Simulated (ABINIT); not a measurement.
Wanted: the native input for an ABINIT 10.8.3 (patched build) run.

| Item | Value |
| --- | --- |
| Task | equation of state |
| Functional | PBEsol |
| Potentials or basis | PseudoDojo NC SR PBEsol v0.4.1 standard |
| Cutoff | 1170 eV |
| k mesh | 6 × 6 × 6 |
| Occupations | fermi-dirac, width 0.05 eV |
| Spin | no spin polarisation |

The system is Ga3Se.

```
Se Ga
1.0
     4.43246    0.00000    0.00000
     0.00000    4.43246    0.00000
     0.00000    0.00000    4.43246
Se Ga
1 3
Direct
  0.00000 0.00000 0.00000
  0.50000 0.50000 0.00000
  0.50000 0.00000 0.50000
  0.00000 0.50000 0.50000
```

The cell comes from a database or a generator and needn't be the stable form of this composition.

The input as run:

run.abi

```
ndtset 7
getwfk -1
scalecart1 3*0.9795861087
scalecart2 3*0.9864848297
scalecart3 3*0.9932883884
scalecart4 3*1.0000000000
scalecart5 3*1.0066227096
scalecart6 3*1.0131594038
scalecart7 3*1.0196128224

pp_dirpath "./"
pseudos "Se.upf, Ga.upf"

acell 3*1.0 Angstrom
rprim
     4.4324650000     0.0000000000     0.0000000000
     0.0000000000     4.4324650000     0.0000000000
     0.0000000000     0.0000000000     4.4324650000
ntypat 2
znucl 34 31
natom 4
typat 1 2 2 2
xred
     0.0000000000     0.0000000000     0.0000000000
     0.5000000000     0.5000000000     0.0000000000
     0.5000000000     0.0000000000     0.5000000000
     0.0000000000     0.5000000000     0.5000000000

ecut 1170.089609 eV

kptopt 1
ngkpt 6 6 6
nshiftk 1
shiftk 0.0 0.0 0.0

ixc -116133

nband 33
occopt 3
tsmear 0.05 eV

nstep 100
tolvrs 1.0e-10

iomode 3
prtwf 1
prtden 0
prteig 0
prtebands 0
```

Potentials or basis: PseudoDojo NC SR PBEsol v0.4.1 standard.

Launch:

```sh
$ abinit run.abi > log 2>&1
```

It gave:

| Property | Result |
| --- | --- |
| Equilibrium volume | 19.96 Å³/atom (rough: see the caveat) |
| Bulk modulus | 51 GPa (rough) |

Caveat: pressures at fixed basis lie under the slope of the energies; the minimum lies near or beyond the end of the volumes run.

It took 21 min on 1 thread of Arm Neoverse V1, with other jobs on the host, peak memory 0.21 GiB.
